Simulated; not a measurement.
# NiS: structure and electronic properties, part 2 of 4

This session takes NiS and sets out to find the equilibrium cell, compute bands, density of states and charges and compare with the cell as listed.

DFT PBEsol, scalar-relativistic, plane waves, PAW.

**3. Rough relaxation on the coarse mesh**

input.yaml

```yaml
crystal:
  lattice:
    - [3.4250012956, 0.0, 0.0]
    - [-1.7125006478, 2.96613813, 0.0]
    - [0.0, 0.0, 5.34]
  atoms:
    - { symbol: Ni, position: [0.0, 0.0, 0.0] }
    - { symbol: Ni, position: [0.0, 0.0, 0.5] }
    - { symbol: S, position: [0.3333333333, 0.6666666667, 0.25] }
    - { symbol: S, position: [0.6666666667, 0.3333333333, 0.75] }
basis:
  ecutwfc: 420
kpoints:
  mp_grid: { grid: [6, 6, 4] }
hamiltonian:
  xc: pbesol
scf:
  occupations: { method: gaussian, width: 0.1 }
output:
  forces: true
  stress: true
  eigenvalues: true
relax:
  adjacent_minimum: "off"
  f_tol: 0.05
  max_steps: 80
  cell: { stress_tol: 0.5 }
```

Started as:

```sh
$ dft run input.yaml --threads 1 --pin off --max-ram 2560MiB --backend cpu --events-out ev --progress --plain --runs-dir out
```

Log:

```text
Warning: RAYON_NUM_THREADS=1 ignored (pool sized by the plan → 1); use --threads N
Engine: dft, x86_64-unknown-linux-gnu
Pseudopotentials: kind: paw
Pseudopotential: Ni, paw, valence charge 18, recommended cutoff 420 eV (normal), Ni.paw
Pseudopotential: S, paw, valence charge 6, recommended cutoff 420 eV (normal), S.paw
Functional definition: PBEsol
  exchange = pbesol_x
  correlation = pbesol_c
Crystal: 4 atoms, lattice volume = 54.249 Å³
Basis set: ecut = 420 eV, 1085 PW (Γ), exchange–correlation on 48×48×72 points (8 copies of the dense FFT grid, shifted against one another)
Bands: 29, of which v1, the nominal top of the filled ones, is band 24 counted from 1 (23 counted from 0)
Symmetry: 24 space group operations
Space group: P63/mmc (ITA 194), of the structure as read, at distance tolerance 3.8e-5 Å
k-points: 21 of 144
Non-local potential: Ni, projectors of the file, l = 0: 3, l = 1: 2, l = 2: 3, l = 3: 1
Non-local potential: S, projectors of the file, l = 0: 2, l = 1: 2, l = 2: 2
PAW form: soft (Blöchl's): semilocal exchange-correlation on the pseudo side does not see the compensation charge
PAW frozen core: Ni, regenerated for the run's functional, and the local potential with it (the file was generated under x = pbe(κ = 0.804, μ = 0.2195149727645171), c = pbe(β = 0.06672455060314922))
PAW frozen core: S, regenerated for the run's functional, and the local potential with it (the file was generated under x = pbe(κ = 0.804, μ = 0.2195149727645171), c = pbe(β = 0.06672455060314922))
PAW one-centre angular grid: Ni, 590 points (default); XC on 64 Gauss nodes
PAW one-centre angular grid: S, 110 points (default); XC on 64 Gauss nodes
Initial density: superposition of atomic densities (neutral atoms: chi_scale 0, normalization atom), corrected by the library's trained network
Initial wavefunctions: pseudopotential atomic-orbital guess
Functional: x = pbesol(κ = 0.804, μ = 0.12345679012345678), c = pbesol(β = 0.046)
SCF iter   1: F=—  HF=-13381.134503 eV  |F-HF|=—  |Δ(HF+E_count)|=         —  Δρ=1.22e-2  dr2=3.55e-2  ethr=1.77e-3  ⟨swp⟩=5.2  Hψ=2455  notcnv=0
preconditioner: auto → Kerker (q_TF=auto, 2.673 Å⁻¹)  [metal: Δε(μ)=0.035 eV  Ē_g=7.896 eV  σ=0.100 eV  W_gap=0.19  n_scr=22 (ndim 8)  ℏωp=28.5 eV  f_vac=0.000  D(μ)=3.18/eV (n_scr^D=34)]
SCF iter   2: F=—  HF=-13381.125708 eV  |F-HF|=—  |Δ(HF+E_count)|=   8.79e-3  Δρ=3.69e-3  dr2=4.88e-3  ethr=7.39e-5  ⟨swp⟩=2.2  Hψ=1171  notcnv=0  defer=6
SCF iter   3: F=—  HF=-13381.124638 eV  |F-HF|=—  |Δ(HF+E_count)|=   1.07e-3  Δρ=1.33e-3  dr2=1.01e-3  ethr=1.02e-5  ⟨swp⟩=2.0  Hψ=934  notcnv=0  defer=7
SCF iter   4: F=—  HF=-13381.124388 eV  |F-HF|=—  |Δ(HF+E_count)|=   2.49e-4  Δρ=3.46e-4  dr2=5.77e-5  ethr=2.10e-6  ⟨swp⟩=2.0  Hψ=803  notcnv=0  defer=7
SCF iter   5: F=—  HF=-13381.124411 eV  |F-HF|=—  |Δ(HF+E_count)|=   2.22e-5  Δρ=9.72e-5  dr2=3.65e-6  ethr=1.20e-7  ⟨swp⟩=2.4  Hψ=919  notcnv=0  defer=6
SCF iter   6: F=—  HF=-13381.124411 eV  |F-HF|=—  |Δ(HF+E_count)|=   3.95e-7  Δρ=2.92e-5  dr2=4.30e-7  ethr=7.61e-9  ⟨swp⟩=2.4  Hψ=935  notcnv=0  defer=6
SCF iter   7: F=—  HF=-13381.124411 eV  |F-HF|=—  |Δ(HF+E_count)|=   4.24e-8  Δρ=1.50e-5  dr2=1.23e-7  ethr=2.08e-10  ⟨swp⟩=6.1  Hψ=2594  notcnv=0
SCF iter   8: F=-13381.124411 eV  HF=-13381.124411 eV  |F-HF|=1.44e-10  |Δ(HF+E_count)|=  9.09e-10  Δρ=2.44e-6  dr2=2.98e-9  ethr=2.08e-10  ⟨swp⟩=4.0  Hψ=1897  notcnv=0
SCF 1 converged in 8 iterations: F = -13381.124411 eV  dr2 = 2.98e-9
relax step   1: F+E_penalty+E_count = -13381.12441100 eV  Δ(F+E_penalty+E_count) = +0.000e0 eV  max|allowed force component| = 7.401e-17 eV/Å  Δτ_max = 0.0000 Å  P = -8.618 GPa  Ω = 54.249 Å³  (8 SCF iters, dr2 threshold 1.00e-7 eV, accepted)
Crystal: 4 atoms, lattice volume = 52.394 Å³
Basis set: ecut = 420 eV, 1037 PW (Γ), exchange–correlation on 48×48×72 points (8 copies of the dense FFT grid, shifted against one another)
Initial density: handed on by an earlier stage of this run
Initial wavefunctions: those handed on with the density
iter 1 solved again at ethr=4.49e-5 eV; its pass at ethr=3.10e-3 eV (dr2=2.15e-2 eV) is discarded
SCF iter   1: F=—  HF=-13381.225039 eV  |F-HF|=—  |Δ(HF+E_count)|=         —  Δρ=5.88e-3  dr2=2.08e-2  ethr=4.49e-5  ⟨swp⟩=1.9  Hψ=3109  notcnv=0
preconditioner: auto → Resta (q_TF=auto, 2.689 Å⁻¹)  ε∞=13.8  [insulator: Δε(μ)=0.126 eV  Ē_g=8.124 eV  σ=0.100 eV  W_gap=0.61  n_scr=22 (ndim 8)  ℏωp=29.0 eV  f_vac=0.000  D(μ)=2.98/eV (n_scr^D=22)  ε∞_Penn≈13.8]
SCF iter   2: F=—  HF=-13381.222342 eV  |F-HF|=—  |Δ(HF+E_count)|=   2.70e-3  Δρ=2.74e-3  dr2=5.74e-3  ethr=4.33e-5  ⟨swp⟩=1.0  Hψ=609  notcnv=0
SCF iter   3: F=—  HF=-13381.221102 eV  |F-HF|=—  |Δ(HF+E_count)|=   1.24e-3  Δρ=8.42e-4  dr2=4.53e-4  ethr=1.19e-5  ⟨swp⟩=2.2  Hψ=887  notcnv=0
SCF iter   4: F=—  HF=-13381.221027 eV  |F-HF|=—  |Δ(HF+E_count)|=   7.44e-5  Δρ=3.50e-4  dr2=4.15e-5  ethr=9.43e-7  ⟨swp⟩=2.0  Hψ=782  notcnv=0
SCF iter   5: F=—  HF=-13381.221044 eV  |F-HF|=—  |Δ(HF+E_count)|=   1.66e-5  Δρ=6.37e-5  dr2=2.17e-6  ethr=8.65e-8  ⟨swp⟩=2.4  Hψ=1010  notcnv=0
SCF iter   6: F=-13381.221044 eV  HF=-13381.221044 eV  |F-HF|=3.80e-8  |Δ(HF+E_count)|=   5.84e-7  Δρ=1.90e-5  dr2=1.29e-7  ethr=8.33e-10  ⟨swp⟩=6.6  Hψ=2859  notcnv=0
SCF 2 converged in 6 iterations: F = -13381.221044 eV  dr2 = 1.29e-7
relax step   2: F+E_penalty+E_count = -13381.22104447 eV  Δ(F+E_penalty+E_count) = -9.663e-2 eV  max|allowed force component| = 1.561e-16 eV/Å  Δτ_max = 0.0000 Å  P = -4.284 GPa  Ω = 52.394 Å³  energy of the carried Pulay correction = +3.533e-4 eV  (6 SCF iters, dr2 threshold 4.00e-7 eV, accepted)
Crystal: 4 atoms, lattice volume = 50.595 Å³
Basis set: ecut = 420 eV, 977 PW (Γ), exchange–correlation on 48×48×72 points (8 copies of the dense FFT grid, shifted against one another)
iter 1 solved again at ethr=5.30e-5 eV; its pass at ethr=3.10e-3 eV (dr2=2.54e-2 eV) is discarded
SCF iter   1: F=—  HF=-13381.252210 eV  |F-HF|=—  |Δ(HF+E_count)|=         —  Δρ=6.74e-3  dr2=2.38e-2  ethr=5.30e-5  ⟨swp⟩=2.0  Hψ=3598  notcnv=0
preconditioner: auto → Kerker (q_TF=auto, 2.704 Å⁻¹)  [metal: Δε(μ)=0.087 eV  Ē_g=8.334 eV  σ=0.100 eV  W_gap=0.43  n_scr=22 (ndim 8)  ℏωp=29.5 eV  f_vac=0.000  D(μ)=2.91/eV (n_scr^D=22)]
SCF iter   2: F=—  HF=-13381.248887 eV  |F-HF|=—  |Δ(HF+E_count)|=   3.32e-3  Δρ=3.49e-3  dr2=8.24e-3  ethr=4.96e-5  ⟨swp⟩=1.0  Hψ=609  notcnv=0
SCF iter   3: F=—  HF=-13381.246987 eV  |F-HF|=—  |Δ(HF+E_count)|=   1.90e-3  Δρ=7.37e-4  dr2=4.15e-4  ethr=1.72e-5  ⟨swp⟩=2.4  Hψ=865  notcnv=0
SCF iter   4: F=—  HF=-13381.246956 eV  |F-HF|=—  |Δ(HF+E_count)|=   3.18e-5  Δρ=4.63e-4  dr2=6.99e-5  ethr=8.64e-7  ⟨swp⟩=2.1  Hψ=870  notcnv=0
SCF iter   5: F=—  HF=-13381.246966 eV  |F-HF|=—  |Δ(HF+E_count)|=   1.00e-5  Δρ=1.03e-4  dr2=5.97e-6  ethr=1.46e-7  ⟨swp⟩=2.7  Hψ=967  notcnv=0
SCF iter   6: F=—  HF=-13381.246966 eV  |F-HF|=—  |Δ(HF+E_count)|=   6.18e-7  Δρ=3.45e-5  dr2=6.27e-7  ethr=1.24e-8  ⟨swp⟩=2.2  Hψ=1015  notcnv=0
SCF iter   7: F=-13381.246966 eV  HF=-13381.246966 eV  |F-HF|=5.84e-9  |Δ(HF+E_count)|=   1.57e-7  Δρ=1.09e-5  dr2=3.28e-8  ethr=8.33e-10  ⟨swp⟩=6.8  Hψ=3018  notcnv=0
SCF 3 converged in 7 iterations: F = -13381.246966 eV  dr2 = 3.28e-8
relax step   3: F+E_penalty+E_count = -13381.24696632 eV  Δ(F+E_penalty+E_count) = -2.592e-2 eV  max|allowed force component| = 2.776e-17 eV/Å  Δτ_max = 0.0000 Å  P = +0.920 GPa  Ω = 50.595 Å³  energy of the carried Pulay correction = +7.112e-4 eV  (7 SCF iters, dr2 threshold 4.00e-7 eV, accepted)
Crystal: 4 atoms, lattice volume = 50.867 Å³
Basis set: ecut = 420 eV, 989 PW (Γ), exchange–correlation on 48×48×72 points (8 copies of the dense FFT grid, shifted against one another)
iter 1 solved again at ethr=2.51e-6 eV; its pass at ethr=3.10e-3 eV (dr2=1.20e-3 eV) is discarded
SCF iter   1: F=—  HF=-13381.250085 eV  |F-HF|=—  |Δ(HF+E_count)|=         —  Δρ=1.70e-3  dr2=1.14e-3  ethr=2.51e-6  ⟨swp⟩=2.5  Hψ=3449  notcnv=0
preconditioner: auto → Resta (q_TF=auto, 2.702 Å⁻¹)  ε∞=13.6  [insulator: Δε(μ)=0.107 eV  Ē_g=8.283 eV  σ=0.100 eV  W_gap=0.52  n_scr=22 (ndim 8)  ℏωp=29.5 eV  f_vac=0.000  D(μ)=2.73/eV (n_scr^D=22)  ε∞_Penn≈13.6]
SCF iter   2: F=—  HF=-13381.249882 eV  |F-HF|=—  |Δ(HF+E_count)|=   2.03e-4  Δρ=8.56e-4  dr2=3.81e-4  ethr=2.38e-6  ⟨swp⟩=1.0  Hψ=609  notcnv=0
SCF iter   3: F=—  HF=-13381.249795 eV  |F-HF|=—  |Δ(HF+E_count)|=   8.62e-5  Δρ=1.35e-4  dr2=1.17e-5  ethr=7.94e-7  ⟨swp⟩=2.4  Hψ=860  notcnv=0
SCF iter   4: F=—  HF=-13381.249795 eV  |F-HF|=—  |Δ(HF+E_count)|=   6.87e-7  Δρ=8.88e-5  dr2=2.17e-6  ethr=2.43e-8  ⟨swp⟩=2.1  Hψ=930  notcnv=0
iter 5 did not close the SCF: its close was put off for the readings that it lacked (scf_convergence_deferred on its scf_iter line)
SCF iter   5: F=-13381.249794 eV  HF=-13381.249794 eV  |F-HF|=4.55e-8  |Δ(HF+E_count)|=   2.81e-7  Δρ=1.77e-5  dr2=1.66e-7  ethr=4.51e-9  ⟨swp⟩=2.2  Hψ=1015  notcnv=0
SCF iter   6: F=-13381.249794 eV  HF=-13381.249794 eV  |F-HF|=2.97e-9  |Δ(HF+E_count)|=   7.22e-9  Δρ=5.38e-6  dr2=1.13e-8  ethr=3.47e-10  ⟨swp⟩=3.5  Hψ=2611  notcnv=0
SCF 4 converged in 6 iterations: F = -13381.249794 eV  dr2 = 1.13e-8
relax step   4: F+E_penalty+E_count = -13381.24979438 eV  Δ(F+E_penalty+E_count) = -2.828e-3 eV  max|allowed force component| = 3.585e-17 eV/Å  Δτ_max = 0.0000 Å  P = +0.060 GPa  Ω = 50.867 Å³  energy of the carried Pulay correction = +6.544e-4 eV  (6 SCF iters, dr2 threshold 4.00e-7 eV, accepted)
Initial wavefunctions: pseudopotential atomic-orbital guess (no wavefunctions were taken with the density)
iter 1 solved again at ethr=1.47e-7 eV; its pass at ethr=3.10e-3 eV (dr2=7.06e-5 eV) is discarded
SCF iter   1: F=—  HF=-13381.248889 eV  |F-HF|=—  |Δ(HF+E_count)|=         —  Δρ=1.01e-4  dr2=8.62e-7  ethr=1.47e-7  ⟨swp⟩=3.0  Hψ=4153  notcnv=0
preconditioner: auto → Resta (q_TF=auto, 2.702 Å⁻¹)  ε∞=13.6  [insulator: Δε(μ)=0.105 eV  Ē_g=8.286 eV  σ=0.100 eV  W_gap=0.52  n_scr=22 (ndim 8)  ℏωp=29.5 eV  f_vac=0.000  D(μ)=2.76/eV (n_scr^D=22)  ε∞_Penn≈13.6]
SCF iter   2: F=—  HF=-13381.248906 eV  |F-HF|=—  |Δ(HF+E_count)|=   1.68e-5  Δρ=9.60e-5  dr2=2.53e-6  ethr=1.79e-9  ⟨swp⟩=2.0  Hψ=1115  notcnv=0
SCF iter   3: F=—  HF=-13381.248906 eV  |F-HF|=—  |Δ(HF+E_count)|=   4.55e-7  Δρ=1.58e-5  dr2=3.81e-8  ethr=1.79e-9  ⟨swp⟩=2.1  Hψ=772  notcnv=0
SCF iter   4: F=—  HF=-13381.248906 eV  |F-HF|=—  |Δ(HF+E_count)|=   3.38e-8  Δρ=3.78e-6  dr2=2.69e-9  ethr=7.94e-11  ⟨swp⟩=2.0  Hψ=1073  notcnv=0
iter 5 did not close the SCF: its close was put off for the readings that it lacked (scf_convergence_deferred on its scf_iter line)
SCF iter   5: F=-13381.248906 eV  HF=-13381.248906 eV  |F-HF|=1.06e-10  |Δ(HF+E_count)|=   7.36e-9  Δρ=1.24e-6  dr2=4.62e-10  ethr=5.59e-12  ⟨swp⟩=2.0  Hψ=1113  notcnv=0
SCF iter   6: F=-13381.248906 eV  HF=-13381.248906 eV  |F-HF|=5.46e-12  |Δ(HF+E_count)|=  2.31e-10  Δρ=2.00e-7  dr2=2.14e-11  ethr=1.00e-12  ⟨swp⟩=2.0  Hψ=1854  notcnv=0
SCF 5 converged in 6 iterations: F = -13381.248906 eV  dr2 = 2.14e-11
relax step   5: F+E_penalty+E_count = -13381.24890558 eV  Δ(F+E_penalty+E_count) = +8.888e-4 eV  max|allowed force component| = 2.776e-17 eV/Å  Δτ_max = 0.0000 Å  P = +0.077 GPa  Ω = 50.867 Å³  stress off target by 1.30e-1 GPa  SCF on the basis re-selected at this cell (its energy is not comparable with the rows above)  (6 SCF iters)
basis re-selected at this cell: Δ(F+E_penalty+E_count) = +8.888e-4 eV, ΔP = +0.017 GPa vs the last step (what re-selecting the basis moved, of the pressure what is left beyond the Pulay correction that the steps carried, after the strain that the cell walked since its last selection, with what the two solves' SCF thresholds leave and, on support functions, any second-order correction that the steps lacked; it is no measure of the basis error at this ecutwfc). This SCF's stress stands 1.30e-1 GPa from its target on what of the cell is left free (relax.cell.stress_tol is 5.00e-1 GPa) and its largest allowed force component is 2.78e-17 eV/Å (relax.f_tol is 5.00e-2 eV/Å): within both
SCF converged after 6 iterations
Free energy (F): -13381.248906 eV
Harris-Foulkes:  -13381.248906 eV  (|F-HF|=5.46e-12)
Internal energy: -13381.235094 eV  (E = F + TS)
E sigma→0 (E₀):  -13381.242000 eV
Entropy (-TS):   -0.013812 eV (-3.453 meV/atom)
Fermi energy:    14.101526 eV
--- Per-component energies (eV) ---
  E_band       = -649.212227
  E_kinetic    = 784.343600
  E_local      = -8830.422345  (includes V_loc(G=0)·N_el)
  E_nonlocal   = 1341.029615
  E_hartree    = 3760.848729
  E_xc         = -362.392152
  E_vxc        = -395.145164  (∫ρ·V_xc dr)
  E_paw        = -4365.905971  (= ΣΔE_a)
  E_vpaw       = -1070.716300  (= ΣTr[D̂ρ^β])
  E_aug_tail   = 0.000932  (compensation charges beyond the density's cutoff)
  E_ewald      = -5709.255979
  E_core_change = 0.518476  (= ΣΔE_core)
  E_smearing   = -0.013812  (= −TS)
  E_closure    = 0.000000  (closes the sum)
  Σ components = -13381.248906   (vs F -13381.248906, Δ=0.00e0)
--- Forces (eV/Å), atoms counted from 1 ---
  atom   1  Ni    -0.00000000     0.00000000    -0.00000000
  atom   2  Ni     0.00000000     0.00000000    -0.00000000
  atom   3  S      0.00000000    -0.00000000     0.00000000
  atom   4  S      0.00000000     0.00000000     0.00000000
  max |Σ_I F_I| component: 7.40e-17 eV/Å
--- Stress (GPa, compression-positive) ---
        0.049920       0.000000      -0.000000
        0.000000       0.049920       0.000000
       -0.000000       0.000000       0.130346
  P = ⅓ Tr σ = 0.0767 GPa (0.767 kbar)
--- Band table (eV; the first three rows and the last of 21) ---
  k-point 0: bands = ["-89.0832", "-89.0738", "-49.7053", "-49.6449", "-49.6449", "-49.6351", "-49.6351", "-49.6025", "-2.1978", "0.6002", "5.9468", "8.8110", "8.8110", "10.5447", "11.3186", "11.3186", "11.5826", "11.5826", "12.3541", "12.3541", "12.6133", "12.6133", "13.5000", "13.8888", "15.7568", "15.7568", "17.3103", "18.9355", "20.5288"]
  k-point 1: bands = ["-89.0818", "-89.0751", "-49.6903", "-49.6435", "-49.6435", "-49.6365", "-49.6365", "-49.6177", "-1.9179", "-0.0425", "6.9698", "9.0333", "9.0333", "10.4744", "10.6741", "10.6741", "11.4615", "11.4615", "12.2337", "12.2337", "12.6071", "13.3482", "13.5602", "13.5602", "15.5153", "15.5153", "18.0013", "19.7097", "20.6360"]
  k-point 2: bands = ["-89.0785", "-89.0785", "-49.6540", "-49.6540", "-49.6400", "-49.6400", "-49.6400", "-49.6400", "-1.1268", "-1.1268", "9.0448", "9.0448", "9.6794", "9.6794", "9.6794", "9.6794", "11.8293", "11.8293", "11.8293", "11.8293", "12.4749", "12.4749", "14.7528", "14.7528", "14.7528", "14.7528", "19.4083", "19.4083", "21.2256"]
  k-point 20: bands = ["-89.0783", "-89.0783", "-49.6535", "-49.6535", "-49.6429", "-49.6429", "-49.6429", "-49.6429", "0.4421", "0.4421", "7.0571", "7.0571", "7.5391", "7.5391", "9.6763", "9.6763", "11.9615", "11.9615", "12.0303", "12.0303", "12.6238", "12.6238", "12.8070", "12.8070", "15.6528", "15.6528", "19.8700", "19.8700", "20.6338"]
--- Relaxed structure (4 steps of the walk, 4 accepted, 1 SCFs on fresh bases) ---
  F+E_penalty+E_count = -13381.24890558 eV   max|allowed force component| = 2.776e-17 eV/Å   (the final SCF, on the basis selected at the relaxed cell)
  cell:  # Å, volume = 50.8667 Å³
    - [3.4069804242758956, 0.0, 3.6546883627404856e-18]
    - [-1.7034902121379478, 2.9505315976192104, -1.8273441813702424e-18]
    - [5.6981105035066554e-18, 6.791889762270371e-34, 5.060152663862856]
  atoms:
    - { symbol: Ni, position: [2.2191796877339215e-34, -3.178891746157796e-35, -7.983382357644499e-37] }
    - { symbol: Ni, position: [3.851859888774472e-34, 6.087239513919222e-36, 0.49999999999999994] }
    - { symbol: S, position: [0.33333333333333337, 0.6666666666666667, 0.24999999999999997] }
    - { symbol: S, position: [0.6666666666666667, 0.33333333333333337, 0.7499999999999999] }
```

It took 10 s on 1 thread of Intel Xeon Platinum 8259CL at 2.50GHz (Skylake/Cascade Lake), shared host; peak memory 0.38 GiB.

The steps of the relaxation:

```csv
step,energy from step 1 (eV/cell),largest force component (eV/Å),pressure (GPa),volume (Å³)
1,0.0000,0.0000,-8.62,54.25
2,-0.0966,0.0000,-4.28,52.39
3,-0.1226,0.0000,0.92,50.59
4,-0.1254,0.0000,0.06,50.87
5,-0.1245,0.0000,0.08,50.87
```

Step 1 is the start. Step 5 repeats the geometry before it on a plane-wave basis chosen anew for that cell, so its energy need not be comparable with the rows above.

|  | before | after | change |
| --- | --- | --- | --- |
| a (Å) | 3.425 | 3.407 | -0.5 % |
| b (Å) | 3.425 | 3.407 | -0.5 % |
| c (Å) | 5.340 | 5.060 | -5.2 % |
| volume (Å³/atom) | 13.56 | 12.72 | -6.2 % |
| shortest distance (Å) | 2.386 | 2.339 | -2.0 % |
| space group (0.01 Å) | P6_3/mmc | P6_3/mmc | same |

The run keeps the 24 symmetry operations of the start, so it could not have lowered the symmetry.

(Part 2 of 4 ends here.)
